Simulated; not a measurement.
# CH₈AlBSi: a short trajectory

Aim: follow CH₈AlBSi for 20 steps with a Nosé-Hoover thermostat (1500 K) and see how far bonds stretch and how energy moves between motion and potential.

Method: r2SCAN/6-31G*; program: unnamed code, Gaussian basis.

1 further run of the same task is left out (it didn't finish).

**1. The geometry**

The geometry comes from an earlier relaxation with PBE0-D4 in a triple-zeta def2 set; it is a stationary point, not always the lowest conformer.

SMILES `[AlH2][CH2]B[SiH3]`, 12 atoms, charge 0, spin multiplicity 1.

Atoms are counted from 1 here; the program's logs count them from 0.

Bond lengths: Al1–C2 1.996 Å, Al1–H5 1.582 Å, Al1–H6 1.582 Å, C2–B3 1.503 Å, C2–H7 1.099 Å, C2–H8 1.092 Å, B3–Si4 2.018 Å, B3–H9 1.203 Å, Si4–H10 1.494 Å, Si4–H11 1.492 Å, Si4–H12 1.492 Å. Angles: C2–Al1–H5 119.1°, C2–Al1–H6 118.5°, H5–Al1–H6 122.1°, Al1–C2–B3 99.5°, Al1–C2–H7 97.0°, Al1–C2–H8 105.0°, B3–C2–H7 117.4°, B3–C2–H8 119.8°, H7–C2–H8 113.0°, C2–B3–Si4 123.2°, C2–B3–H9 119.0°, Si4–B3–H9 117.4°, B3–Si4–H10 110.6°, B3–Si4–H11 110.4°, B3–Si4–H12 113.6°, H10–Si4–H11 106.8°, H10–Si4–H12 107.4°, H11–Si4–H12 107.9°.

**2. Dynamics**

in.yaml

```yaml
crystal:
  periodic: [false, false, false]
  atoms:
    - {symbol: Al, position_ang: [-1.472634, 1.062446, 0.764564]}
    - {symbol: C, position_ang: [-1.183456, -0.685828, -0.154756]}
    - {symbol: B, position_ang: [0.238774, -0.950487, 0.254599]}
    - {symbol: Si, position_ang: [1.827426, -0.090748, -0.645211]}
    - {symbol: H, position_ang: [-0.725535, 2.348585, 0.226275]}
    - {symbol: H, position_ang: [-2.536243, 1.134385, 1.933970]}
    - {symbol: H, position_ang: [-1.356192, -0.328096, -1.179519]}
    - {symbol: H, position_ang: [-1.982812, -1.333032, 0.211647]}
    - {symbol: H, position_ang: [0.449621, -1.616991, 1.233803]}
    - {symbol: H, position_ang: [2.518437, 0.845137, 0.292360]}
    - {symbol: H, position_ang: [2.827614, -1.126632, -1.035734]}
    - {symbol: H, position_ang: [1.472099, 0.686162, -1.868197]}
basis:
  gaussian: {orbitals: "6-31G*"}
hamiltonian: {xc: {name: r2SCAN}}
md: {timestep: 1 fs, n_steps: 20, ensemble: nvt_nose_hoover, temperature: 1500, initial_velocities: maxwell_boltzmann, seed: 696}
```

Started as:

```sh
dft run in.yaml --threads 2 --pin off --events-out ev --progress --plain --max-ram 4352MiB
```

The program printed, cut to the lines that bear on the results:

```text
Functional definition: r2SCAN
  name "r2SCAN"
  cite "Furness, Kaplan, Ning, Perdew & Sun, J. Phys. Chem. Lett. 11, 8208 (2020) doi:10.1021/acs.jpclett.0c02405"
  cite "Furness, Kaplan, Ning, Perdew & Sun, J. Phys. Chem. Lett. 11, 9248 (2020) doi:10.1021/acs.jpclett.0c03077"
  parent r2scan
[...]
1078 factors; their error is unknown
[...]
mean field -16313.47867384 eV, -599.5092835905 hartree, gradient 8.3e-6 eV, S^2 0.000000; 0 other end points of the search recorded, 0 dependent functions left out
[...]
reference -16313.47868882 eV, -599.5092841410 hartree; 23, 23 occupied and 61, 61 virtual orbitals, 1078 factors
md step     0: t =     0.00 fs  T =  1500.0 K  F+E_penalty+E_count = -16313.47867384 eV  E_kin = 1.938900 eV  conserved = -16311.53977385 eV  (26 SCF iters)
[...]
md step     5: t =     5.00 fs  T =   691.8 K  F+E_penalty+E_count = -16312.40069330 eV  E_kin = 0.894270 eV  conserved = -16311.50692104 eV  (28 SCF iters)
[...]
md step    10: t =    10.00 fs  T =   579.0 K  F+E_penalty+E_count = -16312.25987623 eV  E_kin = 0.748389 eV  conserved = -16311.51444868 eV  (30 SCF iters)
[...]
md step    15: t =    15.00 fs  T =   832.5 K  F+E_penalty+E_count = -16312.58357951 eV  E_kin = 1.076114 eV  conserved = -16311.51543757 eV  (28 SCF iters)
[...]
md step    19: t =    19.00 fs  T =   883.5 K  F+E_penalty+E_count = -16312.63957613 eV  E_kin = 1.141978 eV  conserved = -16311.51307604 eV  (29 SCF iters)
[...]
md step    20: t =    20.00 fs  T =   850.4 K  F+E_penalty+E_count = -16312.58770854 eV  E_kin = 1.099237 eV  conserved = -16311.50592821 eV  (27 SCF iters)
Total energy: -16312.58772343 eV, -599.4765417671 hartree
Atom 0 at    -1.329797     1.017152     0.700911 Å, force    -1.136105    -0.272035     1.142712 eV/Å
Atom 1 at    -1.145576    -0.732339    -0.201586 Å, force    -1.058648    -1.785730     3.595207 eV/Å
Atom 2 at     0.189418    -0.914662     0.370396 Å, force     1.143075    -1.163110     1.452144 eV/Å
Atom 3 at     1.692483    -0.022029    -0.601989 Å, force     1.359305    -1.867297    -1.230372 eV/Å
Atom 4 at    -0.839315     2.354323     0.132657 Å, force     0.388015     0.620426    -0.364263 eV/Å
Atom 5 at    -2.373294     0.958266     1.950245 Å, force     0.365307     0.139918    -0.285306 eV/Å
Atom 6 at    -1.051655    -0.323207    -1.107911 Å, force    -0.426036     1.498996    -4.319581 eV/Å
Atom 7 at    -2.028046    -1.333177     0.078699 Å, force     0.235547     0.187167    -0.344660 eV/Å
Atom 8 at     0.433204    -1.631559     1.396641 Å, force    -0.219955     0.866471    -1.073411 eV/Å
Atom 9 at     2.740026     0.537838     0.283502 Å, force     0.219218     0.153495    -0.021982 eV/Å
Atom 10 at     2.369921    -1.416729    -1.343001 Å, force    -0.778721     1.908601     0.968989 eV/Å
Atom 11 at     1.430494     0.931517    -1.760484 Å, force    -0.091003    -0.286901     0.480524 eV/Å
Dipole moment:    -0.351157     0.143058    -0.037663 e Å
```

It took 60 s on 2 threads of Arm Neoverse V2, shared host.

**3. Frames and traces**

Step by step, with energies from the first frame:

| time (fs) | T (K) | potential (meV) | conserved (meV) | Si4–H11 (Å) |
| --- | --- | --- | --- | --- |
| 0.0 | 1500 | 0.0 | 0.00 | 1.492 |
| 1.0 | 1391 | 153.7 | 13.38 | 1.552 |
| 2.0 | 1135 | 499.4 | 27.29 | 1.607 |
| 3.0 | 884 | 831.1 | 34.60 | 1.649 |
| 4.0 | 730 | 1032.3 | 36.10 | 1.675 |
| 5.0 | 692 | 1078.0 | 32.85 | 1.681 |
| 6.0 | 731 | 1020.2 | 24.71 | 1.668 |
| 7.0 | 757 | 978.3 | 16.28 | 1.637 |
| 8.0 | 701 | 1053.7 | 19.79 | 1.589 |
| 9.0 | 614 | 1176.2 | 28.13 | 1.531 |
| 10.0 | 579 | 1218.8 | 25.33 | 1.469 |
| 11.0 | 594 | 1197.6 | 23.17 | 1.415 |
| 12.0 | 629 | 1154.1 | 23.25 | 1.379 |
| 13.0 | 675 | 1098.4 | 26.07 | 1.373 |
| 14.0 | 744 | 1009.6 | 26.16 | 1.399 |
| 15.0 | 833 | 895.1 | 24.34 | 1.450 |
| 16.0 | 916 | 787.5 | 22.83 | 1.515 |
| 17.0 | 969 | 718.2 | 19.71 | 1.582 |
| 18.0 | 957 | 732.4 | 17.47 | 1.642 |
| 19.0 | 883 | 839.1 | 26.70 | 1.689 |
| 20.0 | 850 | 891.0 | 33.85 | 1.718 |

Positions (Å) and forces (eV/Å) at 20.0 fs:

```xyz
12

Al   -1.330    1.017    0.701   -1.136   -0.272    1.143
C    -1.146   -0.732   -0.202   -1.059   -1.786    3.595
B     0.189   -0.915    0.370    1.143   -1.163    1.452
Si    1.692   -0.022   -0.602    1.359   -1.867   -1.230
H    -0.839    2.354    0.133    0.388    0.620   -0.364
H    -2.373    0.958    1.950    0.365    0.140   -0.285
H    -1.052   -0.323   -1.108   -0.426    1.499   -4.320
H    -2.028   -1.333    0.079    0.236    0.187   -0.345
H     0.433   -1.632    1.397   -0.220    0.866   -1.073
H     2.740    0.538    0.284    0.219    0.153   -0.022
H     2.370   -1.417   -1.343   -0.779    1.909    0.969
H     1.430    0.932   -1.760   -0.091   -0.287    0.481
```

**4. Outcome**

```
                              quantity                          value
                                length             20 steps of 1.0 fs
     temperature, first and last frame                    1500, 850 K
              temperature, second half  mean 784 K, from 579 to 969 K
                swing of the potential                       1219 meV
largest change of the conserved energy                      36.10 meV
                      range of Si4–H11               1.373 to 1.718 Å
```

What this shows: From 1500 K at the start the temperature swings between 579 and 1500 K: with 12 atoms it has no steady value yet; starting near a minimum, about half of the kinetic energy flows into the potential. The conserved energy moves by 36.10 meV, 3.0 % of the potential's swing, so the step is short enough for this stretch. Si4–H11 swings most, by 0.35 Å; no bond breaks. A run of 20 fs gives no averages.
